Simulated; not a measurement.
# MnS (I-4m2): equation of state, part 4 of 4

Aim: the bulk modulus of MnS (I-4m2) from energies at several volumes around the relaxed one, with shape and atoms relaxed at each.

DFT PBE+U (U_eff = 3.9 eV on Mn 3d), scalar-relativistic, plane waves, PAW.

### Step 5. Scaling the volume by 1.040

input.yaml

```yaml
crystal:
  lattice:
    - [0.0, 2.9002043526, -2.9002043526]
    - [0.0, 2.9002043526, 2.9002043526]
    - [5.7258868531, 0.0, 0.0]
  atoms:
    - { symbol: Mn, position: [0.0, 0.0, 0.0], spin: 4.8 }
    - { symbol: S, position: [0.0, 0.5, 0.2499999994] }
    - { symbol: Mn, position: [0.5, 0.5, 0.5], spin: -4.8 }
    - { symbol: S, position: [0.5, 1.0, 0.7500000006] }
basis:
  ecutwfc: 300
  ecutrho_ratio: 4
kpoints:
  mp_grid: { grid: [4, 4, 4] }
hamiltonian:
  xc: pbe
  hubbard:
    sites:
      - { species: Mn, l: d, u_eff: 3.9, starting_ns: start.occupation_matrices }
    ns_hold: { iters: 6 }
scf:
  occupations: { method: gaussian, width: 0.05 }
  lower_state_search: "off"
output:
  forces: true
  stress: true
  eigenvalues: true
  populations: true
magnetization:
  spin_polarized: true
relax:
  f_tol: 0.01
  max_steps: 40
  cell: { stress_tol: 0.1, fix: [volume] }
```

start.occupation_matrices holds the open shells' occupation matrices from the neighbouring geometry.

Command:

```sh
dft run input.yaml --threads 1 --pin off --max-ram 2560MiB --backend cpu --events-out ev --progress --plain --runs-dir out
```

Output:

```text
Warning: basis.ecutwfc = 300 eV is below the records' recommended 420 eV, and the density's cutoff is lower with it unless basis.ecutrho_ratio is high enough to keep the records' density cutoff: compare with a run at a higher cutoff
Warning: basis.ecutrho_ratio = 4 (ecutrho = 1200 eV) is below the records' recommended 1680 eV
Warning: RAYON_NUM_THREADS=1 ignored (pool sized by the plan → 1); use --threads N
Mn: projections on atomic orbitals take those of the free atom [Ne] 3s2 3p6 3d5 4s2, of charge +0.00 (hamiltonian.pseudopotentials.projection_atoms); the dataset's partial waves leave at most 9.0e-7 of an orbital's norm unspanned inside its sphere
S: projections on atomic orbitals take those of the free atom [Ne] 3s2 3p4, of charge +0.00 (hamiltonian.pseudopotentials.projection_atoms); the dataset's partial waves leave at most 1.6e-7 of an orbital's norm unspanned inside its sphere
hamiltonian.hubbard.sites[].starting_ns: atoms 0, 2 take their starting occupation matrices from start.occupation_matrices, whose run converged (SHA-256 )
Engine: dft, x86_64-unknown-linux-gnu
Pseudopotentials: kind: paw
Pseudopotential: Mn, paw, valence charge 15, recommended cutoff 420 eV (normal), Mn.paw
Pseudopotential: S, paw, valence charge 6, recommended cutoff 420 eV (normal), S.paw
Functional definition: PBE
  parameter kappa = 0.804
  parameter beta = 0.06672455060314922
  exchange = pbe_x(kappa = kappa, mu = beta*pi^2/3)
  correlation = pbe_c(beta = beta)
Crystal: 4 atoms, lattice volume = 96.323 Å³
Basis set: ecut = 300 eV, 1117 PW (Γ), exchange–correlation on 48×48×72 points (8 copies of the dense FFT grid, shifted against one another)
Bands: 31, of which v1, the nominal top of the filled ones, is band 21 counted from 1 (20 counted from 0)
Symmetry: 8 space group operations
Space group: P-4m2 (ITA 115), of the structure as read, at distance tolerance 4.6e-5 Å
Magnetic group: BNS 115.290 (UNI 950), of the structure as read, at distance tolerance 4.6e-5 Å
k-points: 18 of 64 (time reversal used)
Non-local potential: Mn, projectors of the file, l = 0: 3, l = 1: 2, l = 2: 3, l = 3: 1
Non-local potential: S, projectors of the file, l = 0: 2, l = 1: 2, l = 2: 2
PAW form: soft (Blöchl's): semilocal exchange-correlation on the pseudo side does not see the compensation charge
PAW one-centre angular grid: Mn, 590 points (default); XC on 64 Gauss nodes
PAW one-centre angular grid: S, 110 points (default); XC on 64 Gauss nodes
Initial density: superposition of atomic densities (chi_scale 0.1, normalization cell, long waves kept (reshape's long-wave potential 0.00 eV rms))
Starting moments: Σ|m| = 9.6 μB on 2 of 4 sites
Starting magnetic order: antiferromagnet; a translation exchanges its spin sublattices: spin-degenerate at every k-point
Initial wavefunctions: pseudopotential atomic-orbital guess
Functional: x = pbe(κ = 0.804, μ = 0.2195149727645171), c = pbe(β = 0.06672455060314922)
WARN: the translation (0.5, 0.5, 0.5) carries every atom to within crystal.symmetry.tolerance of an atom of its element with the starting moment reversed, but both spin channels are solved: site 1 translated lies 1.20e-9 (fractional; 6.87e-9 Å) from site 3 (counted from 0 in this solve's list of atoms, which can differ from the deck's where the deck declares a space group, asks for a supercell or sets defects), and one channel is solved only where every such distance is under 5.68e-14 (fractional). A two-channel solve makes about twice the Hamiltonian applications of a one-channel solve. Where the deck types every atom, coordinates typed digit for digit as the partner's plus the translation, between 0 and 1 (0.2553 and 0.7553), lie under that distance; relaxed ones, or ones converted from Cartesian, may not. crystal.symmetry.spin_inversion_symmetry: false solves both channels without this notice (see the input reference for what else it changes)
SCF iter   1: F=—  HF=-9602.494213 eV  |F-HF|=—  |Δ(HF+E_count)|=         —  Δρ=3.83e-2 (↑3.83e-2 ↓3.83e-2)  dr2=4.59e0  dr2_m=1.02e-1  M=0.000 μB ∫|m|=9.401 μB  β_m=1.00  ethr=3.10e-3  ⟨swp⟩=5.2  Hψ=4262  notcnv=0  defer=7
preconditioner: auto → Resta (q_TF=auto, 2.376 Å⁻¹)  ε∞=5.4  [insulator: Δε(μ)=2.438 eV  Ē_g=9.228 eV  σ=0.050 eV  W_gap=1.00  n_scr=20 (ndim 8)  ℏωp=19.3 eV  f_vac=0.002  D(μ)=0.00/eV (n_scr^D=0)  ε∞_Penn≈5.4]
spin=Collinear: Resta preconditioning applied to the charge; magnetization (m = ρ↑ − ρ↓) channel mixes plain (no charge-response kernel on spin).
SCF iter   2: F=—  HF=-9602.360923 eV  |F-HF|=—  |Δ(HF+E_count)|=   1.33e-1  Δρ=1.66e-2 (↑1.66e-2 ↓1.66e-2)  dr2=9.72e-1  dr2_m=4.03e-2  M=0.000 μB ∫|m|=9.610 μB  β_m=1.00  ethr=3.10e-3  ⟨swp⟩=2.3  Hψ=2151  notcnv=0  defer=126
SCF iter   3: F=—  HF=-9602.227231 eV  |F-HF|=—  |Δ(HF+E_count)|=   1.34e-1  Δρ=6.88e-3 (↑6.88e-3 ↓6.88e-3)  dr2=2.18e-1  dr2_m=4.23e-3  M=0.000 μB ∫|m|=9.699 μB  β_m=1.00  ethr=2.32e-3  ⟨swp⟩=2.3  Hψ=1926  notcnv=0  defer=126
SCF iter   4: F=—  HF=-9602.238195 eV  |F-HF|=—  |Δ(HF+E_count)|=   1.10e-2  Δρ=3.09e-3 (↑3.08e-3 ↓3.09e-3)  dr2=2.16e-2  dr2_m=1.39e-3  M=0.000 μB ∫|m|=9.746 μB  β_m=1.00  ethr=5.20e-4  ⟨swp⟩=2.2  Hψ=1676  notcnv=0  defer=126
SCF iter   5: F=—  HF=-9602.270526 eV  |F-HF|=—  |Δ(HF+E_count)|=   3.23e-2  Δρ=1.27e-3 (↑1.27e-3 ↓1.27e-3)  dr2=4.31e-3  dr2_m=1.41e-4  M=0.000 μB ∫|m|=9.757 μB  β_m=1.00  ethr=5.14e-5  ⟨swp⟩=2.0  Hψ=1800  notcnv=0  defer=126
SCF iter   6: F=—  HF=-9602.281358 eV  |F-HF|=—  |Δ(HF+E_count)|=   1.08e-2  Δρ=6.58e-4 (↑6.57e-4 ↓6.58e-4)  dr2=7.65e-4  dr2_m=1.57e-5  M=0.000 μB ∫|m|=9.759 μB  β_m=1.00  ethr=1.03e-5  ⟨swp⟩=2.0  Hψ=1606  notcnv=0  defer=126
SCF iter   7: F=—  HF=-9602.286542 eV  |F-HF|=—  |Δ(HF+E_count)|=   5.18e-3  Δρ=3.79e-4 (↑3.78e-4 ↓3.79e-4)  dr2=2.84e-4  dr2_m=5.11e-5  M=0.000 μB ∫|m|=9.760 μB  β_m=0.30  ethr=1.82e-6  ⟨swp⟩=2.0  Hψ=1966  notcnv=0  defer=126
Mixer restart at iter 7: flushing history
spin-set hold released at iteration 7 (site moments contracting): the magnetisation degrees of freedom join the quasi-Newton model from the next iteration; the mixer history was flushed
SCF iter   8: F=—  HF=-9602.288586 eV  |F-HF|=—  |Δ(HF+E_count)|=         —  Δρ=2.21e-4 (↑2.21e-4 ↓2.21e-4)  dr2=7.05e-5  dr2_m=2.29e-5  M=0.000 μB ∫|m|=9.759 μB  β_m=0.30  ethr=6.76e-7  ⟨swp⟩=2.1  Hψ=1784  notcnv=0  defer=116
SCF iter   9: F=—  HF=-9602.289683 eV  |F-HF|=—  |Δ(HF+E_count)|=   1.10e-3  Δρ=1.76e-4 (↑1.76e-4 ↓1.76e-4)  dr2=3.90e-5  dr2_m=1.53e-5  M=0.000 μB ∫|m|=9.758 μB  β_m=0.65  ethr=1.68e-7  ⟨swp⟩=2.0  Hψ=1752  notcnv=0  defer=116
[... 2 lines left out ...]
SCF iter  12: F=—  HF=-9602.290860 eV  |F-HF|=—  |Δ(HF+E_count)|=   5.88e-6  Δρ=1.66e-5 (↑1.66e-5 ↓1.66e-5)  dr2=7.59e-7  dr2_m=9.14e-8  M=0.000 μB ∫|m|=9.758 μB  β_m=0.89  ethr=5.29e-9  ⟨swp⟩=2.0  Hψ=1472  notcnv=0  defer=116
SCF iter  13: F=-9602.290862 eV  HF=-9602.290861 eV  |F-HF|=1.28e-7  |Δ(HF+E_count)|=   1.89e-6  Δρ=3.78e-6 (↑3.77e-6 ↓3.78e-6)  dr2=7.70e-8  dr2_m=2.73e-9  M=0.000 μB ∫|m|=9.758 μB  ethr=2.38e-10  ⟨swp⟩=7.2  Hψ=5058  notcnv=0
SCF 1 converged in 13 iterations: F = -9602.290862 eV  dr2 = 7.70e-8
relax step   1: F+E_penalty+E_count = -9602.29086157 eV  Δ(F+E_penalty+E_count) = +0.000e0 eV  max|allowed force component| = 8.191e-8 eV/Å  Δτ_max = 0.0000 Å  P = -2.009 GPa  Ω = 96.323 Å³  fix = [volume]  reactions: volume -2.009 GPa  (13 SCF iters, dr2 threshold 1.00e-7 eV, accepted)
Initial density: handed on by an earlier stage of this run
Starting moments: Σ|m| = 9.6 μB on 2 of 4 sites; this step starts from the density that it was given
Initial wavefunctions: pseudopotential atomic-orbital guess (no wavefunctions were taken with the density)
the translation (0.5, 0.5, 0.5) carries every atom to within crystal.symmetry.tolerance of an atom of its element with the starting moment reversed, but both spin channels are solved: site 1 translated lies 1.20e-9 (fractional; 6.87e-9 Å) from site 3 (counted from 0 in this solve's list of atoms, which can differ from the deck's where the deck declares a space group, asks for a supercell or sets defects), and one channel is solved only where every such distance is under 5.68e-14 (fractional). A two-channel solve makes about twice the Hamiltonian applications of a one-channel solve. Where the deck types every atom, coordinates typed digit for digit as the partner's plus the translation, between 0 and 1 (0.2553 and 0.7553), lie under that distance; relaxed ones, or ones converted from Cartesian, may not. crystal.symmetry.spin_inversion_symmetry: false solves both channels without this notice (see the input reference for what else it changes)
iter 1 solved again at ethr=1.43e-7 eV; its pass at ethr=3.10e-3 eV (dr2=6.00e-5 eV) is discarded
SCF iter   1: F=—  HF=-9602.290861 eV  |F-HF|=—  |Δ(HF+E_count)|=         —  Δρ=3.81e-6 (↑3.80e-6 ↓3.81e-6)  dr2=7.68e-8  dr2_m=2.90e-9  M=0.000 μB ∫|m|=9.758 μB  β_m=0.30  ethr=1.43e-7  ⟨swp⟩=3.0  Hψ=7147  notcnv=0
preconditioner: auto → Resta (q_TF=auto, 2.376 Å⁻¹)  ε∞=5.2  [insulator: Δε(μ)=2.546 eV  Ē_g=9.451 eV  σ=0.050 eV  W_gap=1.00  n_scr=20 (ndim 8)  ℏωp=19.3 eV  f_vac=0.065  D(μ)=0.00/eV (n_scr^D=0)  ε∞_Penn≈5.2]
spin=Collinear: Resta preconditioning applied to the charge; magnetization (m = ρ↑ − ρ↓) channel mixes plain (no charge-response kernel on spin).
SCF iter   2: F=—  HF=-9602.290861 eV  |F-HF|=—  |Δ(HF+E_count)|=   4.83e-8  Δρ=2.75e-6 (↑2.75e-6 ↓2.75e-6)  dr2=5.08e-8  dr2_m=7.52e-10  M=0.000 μB ∫|m|=9.758 μB  β_m=0.65  ethr=1.83e-10  ⟨swp⟩=2.6  Hψ=1658  notcnv=0
SCF iter   3: F=—  HF=-9602.290862 eV  |F-HF|=—  |Δ(HF+E_count)|=   9.85e-8  Δρ=1.46e-6 (↑1.46e-6 ↓1.46e-6)  dr2=1.19e-8  dr2_m=1.88e-10  M=0.000 μB ∫|m|=9.758 μB  β_m=0.68  ethr=1.21e-10  ⟨swp⟩=2.0  Hψ=1514  notcnv=0
SCF iter   4: F=—  HF=-9602.290862 eV  |F-HF|=—  |Δ(HF+E_count)|=   2.13e-8  Δρ=2.59e-7 (↑2.59e-7 ↓2.49e-7)  dr2=5.74e-11  dr2_m=3.89e-11  M=0.000 μB ∫|m|=9.758 μB  β_m=0.84  ethr=2.84e-11  ⟨swp⟩=2.0  Hψ=1559  notcnv=0
SCF iter   5: F=—  HF=-9602.290862 eV  |F-HF|=—  |Δ(HF+E_count)|=  9.28e-11  Δρ=4.37e-8 (↑3.98e-8 ↓4.37e-8)  dr2=1.08e-11  dr2_m=1.26e-13  M=0.000 μB ∫|m|=9.758 μB  β_m=0.86  ethr=1.00e-12  ⟨swp⟩=1.0  Hψ=1117  notcnv=0
SCF iter   6: F=—  HF=-9602.290862 eV  |F-HF|=—  |Δ(HF+E_count)|=  1.64e-11  Δρ=2.54e-8 (↑2.54e-8 ↓1.74e-8)  dr2=2.41e-12  dr2_m=7.81e-14  M=0.000 μB ∫|m|=9.758 μB  β_m=0.93  ethr=1.00e-12  ⟨swp⟩=1.0  Hψ=1116  notcnv=0
SCF iter   7: F=-9602.290862 eV  HF=-9602.290862 eV  |F-HF|=3.64e-12  |Δ(HF+E_count)|=  3.64e-12  Δρ=1.93e-8 (↑1.93e-8 ↓1.17e-8)  dr2=6.80e-13  dr2_m=4.24e-14  M=0.000 μB ∫|m|=9.758 μB  ethr=1.00e-12  ⟨swp⟩=1.6  Hψ=2446  notcnv=0
SCF 2 converged in 7 iterations: F = -9602.290862 eV  dr2 = 6.80e-13
relax step   2: F+E_penalty+E_count = -9602.29086160 eV  Δ(F+E_penalty+E_count) = -3.493e-8 eV  max|allowed force component| = 4.264e-8 eV/Å  Δτ_max = 0.0000 Å  P = -2.010 GPa  Ω = 96.323 Å³  fix = [volume]  reactions: volume -2.010 GPa  stress off target by 3.45e-2 GPa on what of the cell is left free  SCF on the basis re-selected at this cell (its energy is not comparable with the rows above)  (7 SCF iters)
basis re-selected at this cell: Δ(F+E_penalty+E_count) = -3.493e-8 eV, ΔP = -0.000 GPa vs the last step (what re-selecting the basis moved, of the pressure what is left beyond the Pulay correction that the steps carried, after the strain that the cell walked since its last selection, with what the two solves' SCF thresholds leave and, on support functions, any second-order correction that the steps lacked; it is no measure of the basis error at this ecutwfc). This SCF's stress stands 3.45e-2 GPa from its target on what of the cell is left free (relax.cell.stress_tol is 1.00e-1 GPa) and its largest allowed force component is 4.26e-8 eV/Å (relax.f_tol is 1.00e-2 eV/Å): within both
SCF converged after 7 iterations
Stability not checked: this state was not tested for a lower state beside it, because at the end of the SCF the Hubbard occupations were still held fixed (held_rows; see scf.lower_state_search)
Magnetization: 0.0000 μB (21.0000 up, 21.0000 down)
Absolute magnetization: 9.7574 μB (∫|ρ↑−ρ↓|, with the PAW one-centre terms)
Spin contamination: 4.9639 ħ² per cell (⟨S²⟩ above its minimum at these occupations)
Per-site moments (μB) at R_I (Å): [(4.383646535216822, 1.0316379987174364), (1.3958049958756888e-8, 1.0316379987174369), (-4.383646516442794, 1.0316380003397225), (1.3958050700620623e-8, 1.0316379987174364)]
Free energy (F): -9602.290862 eV
Harris-Foulkes:  -9602.290862 eV  (|F-HF|=3.64e-12)
Internal energy: -9602.290862 eV  (E = F + TS)
E sigma→0 (E₀):  -9602.290862 eV
Fermi energy:    6.243300 eV
--- Per-component energies (eV) ---
  E_band       = -779.380138
  E_kinetic    = 805.686296
  E_local      = -5756.772246  (includes V_loc(G=0)·N_el)
  E_nonlocal   = 565.627103
  E_hartree    = 2357.228445
  E_xc         = -413.883605
  E_vxc        = -455.334816  (∫ρ·V_xc dr)
  E_hubbard    = 1.088645  (on-site DFT+U / exact-exchange correction)
  E_vhub       = -18.270485  (the Hubbard potential's part of the band-sum identity)
  E_paw        = -3817.769154  (= ΣΔE_a)
  E_vpaw       = -634.772855  (= ΣTr[D̂ρ^β])
  E_aug_tail   = -0.000024  (compensation charges beyond the density's cutoff)
  E_ewald      = -3343.496322
  E_smearing   = -0.000000  (= −TS)
  E_closure    = 0.000000  (closes the sum)
  Σ components = -9602.290862   (vs F -9602.290862, Δ=0.00e0)
  E_U(N_0), held occupations = 1.088649298 eV
--- Specified on-site occupations, and those of the state reported ---
  electrons in the specified blocks: 10.5010 specified, 10.4860 found
  site 2 (l=d) ↑: largest change of an orbital's occupation 0.0027; electrons 0.2794 specified, 0.2699 found; spectral distance 0.0045
  site 0 (l=d) ↓: largest change of an orbital's occupation 0.0027; electrons 0.2794 specified, 0.2699 found; spectral distance 0.0045
  site 0 (l=d) ↑: largest change of an orbital's occupation 0.0006; electrons 4.9711 specified, 4.9731 found; spectral distance 0.0010
  site 2 (l=d) ↓: largest change of an orbital's occupation 0.0006; electrons 4.9711 specified, 4.9731 found; spectral distance 0.0010
--- Forces (eV/Å), atoms counted from 1 ---
  atom   1  Mn     0.00000000     0.00000000    -0.00000000
  atom   2  S     -0.00000004     0.00000000     0.00000000
  atom   3  Mn     0.00000000     0.00000000    -0.00000000
  atom   4  S      0.00000004     0.00000000     0.00000000
  max |Σ_I F_I| component: 3.47e-18 eV/Å
--- Stress (GPa, compression-positive) ---
       -2.044192      -0.000000      -0.000000
        0.000000      -1.992428       0.000000
        0.000000       0.000000      -1.992428
  P = ⅓ Tr σ = -2.0097 GPa (-20.097 kbar)
--- Band table (eV; the first three rows and the last of 36) ---
  k-point 0 ↑: bands = ["-76.0659", "-71.1419", "-44.7911", "-44.7786", "-44.7786", "-39.9553", "-39.9522", "-39.9522", "-6.7735", "-6.0661", "0.4708", "0.4856", "0.4856", "0.6674", "1.0817", "2.2722", "3.3632", "3.3632", "4.7466", "4.9701", "4.9701", "7.5159", "8.5582", "8.7361", "9.1278", "9.8338", "9.8338", "10.6129", "11.4075", "12.5530", "12.5530"]
  k-point 1 ↑: bands = ["-76.0659", "-71.1419", "-44.7926", "-44.7790", "-44.7790", "-39.9564", "-39.9525", "-39.9525", "-6.6787", "-6.1768", "0.4029", "0.4713", "0.4713", "0.6640", "1.0822", "2.4538", "3.4271", "3.4271", "4.3400", "4.9200", "4.9200", "8.1792", "8.7591", "8.9978", "9.1269", "9.6995", "9.6995", "10.3695", "11.3981", "12.1644", "12.9958"]
  k-point 2 ↑: bands = ["-76.0659", "-71.1419", "-44.7922", "-44.7795", "-44.7795", "-39.9560", "-39.9529", "-39.9529", "-6.4489", "-6.4206", "0.3476", "0.4591", "0.4591", "0.6703", "1.0792", "2.6653", "3.4955", "3.4955", "3.9694", "4.8633", "4.8633", "8.7383", "9.1223", "9.2613", "9.5846", "9.5846", "9.5949", "9.6940", "11.2138", "11.8148", "13.8557"]
  k-point 17 ↓: bands = ["-76.0659", "-71.1419", "-44.7911", "-44.7786", "-44.7786", "-39.9552", "-39.9529", "-39.9529", "-6.0777", "-6.0777", "0.4864", "0.7843", "0.8760", "1.1186", "1.1186", "2.1361", "2.3683", "2.9830", "3.2486", "3.2486", "3.4578", "8.5224", "8.5224", "8.9380", "9.2006", "9.3383", "11.5782", "11.5782", "11.7756", "13.0757", "13.4662"]
Occupation matrices written to <dir>
--- Relaxed structure (1 steps of the walk, 1 accepted, 1 SCFs on fresh bases) ---
  F+E_penalty+E_count = -9602.29086160 eV   max|allowed force component| = 4.264e-8 eV/Å   (the final SCF, on the basis selected at the relaxed cell)
  cell:  # Å, volume = 96.3230 Å³
    - [0.0, 2.9002043526, -2.9002043526]
    - [0.0, 2.9002043526, 2.9002043526]
    - [5.7258868531, 0.0, 0.0]
  atoms:
    - { symbol: Mn, position: [0.0, 0.0, 0.0] }
    - { symbol: S, position: [0.0, 0.5, 0.24999999940000003] }
    - { symbol: Mn, position: [0.5, 0.5, 0.5000000000000001] }
    - { symbol: S, position: [0.5000000000000001, 1.0, 0.7500000006000002] }
--- Löwdin populations: 4 sites ---
  site symbol       q [e]    m [muB]
     0     Mn     13.8438     4.7467
     1      S      7.0142     0.0000
     2     Mn     13.8438    -4.7467
     3      S      7.0142     0.0000
  spilling = 0.006761 (of n_electrons = 42.000000)
```

It took 16 s on 1 thread of Intel Xeon Platinum 8259CL at 2.50GHz (Skylake/Cascade Lake), shared host; peak memory 0.46 GiB.

Step by step:

```csv
step,energy from step 1 (meV/atom),largest force component (eV/Å),pressure (GPa),volume (Å³/atom)
1,0.0,0.000,-2.01,24.081
2,0.0,0.000,-2.01,24.081
```

Step 1 is the start. Step 2 repeats the geometry before it on a plane-wave basis chosen anew for the final cell, which leaves the energy as it was. The run keeps the 8 symmetry operations that it found, so it can't reach a distortion that breaks them.

Result: volume 24.081 Å³/atom, pressure -2.01 GPa, gap on the mesh 2.55 eV, moments in the atoms' spheres Mn 4.38, -4.38 μB.

### Step 6. The fit

Energies have the smearing extrapolated to zero and count from the lowest point.

```csv
volume (Å³/atom),energy (meV/atom),pressure (GPa),gap (eV),moment of atom 1 (μB)
22.228,6.16,2.42,2.79,4.29
22.691,3.01,1.15,2.72,4.32
23.155,0.00,-0.01,2.66,4.34
23.618,2.90,-1.06,2.60,4.36
24.081,6.64,-2.01,2.55,4.38
```

volume (Å³/atom), energy (meV/atom) and a bar:
```
    22.23        6.2 ############################
    22.69        3.0 ##############
    23.15        0.0 
    23.62        2.9 #############
    24.08        6.6 ##############################
```

### Step 7. Results

What follows sums up all 4 parts.

| quantity | value |
| --- | --- |
| fit | poor, no modulus quoted |

**Reading.** These are values at 0 K without zero-point motion. Open d and f shells can converge to several self-consistent states; these numbers belong to the ones reached here.

These runs use a low cutoff (300 eV) and a coarse mesh on purpose, to show what cheap settings give: their numbers aren't properties of the material.
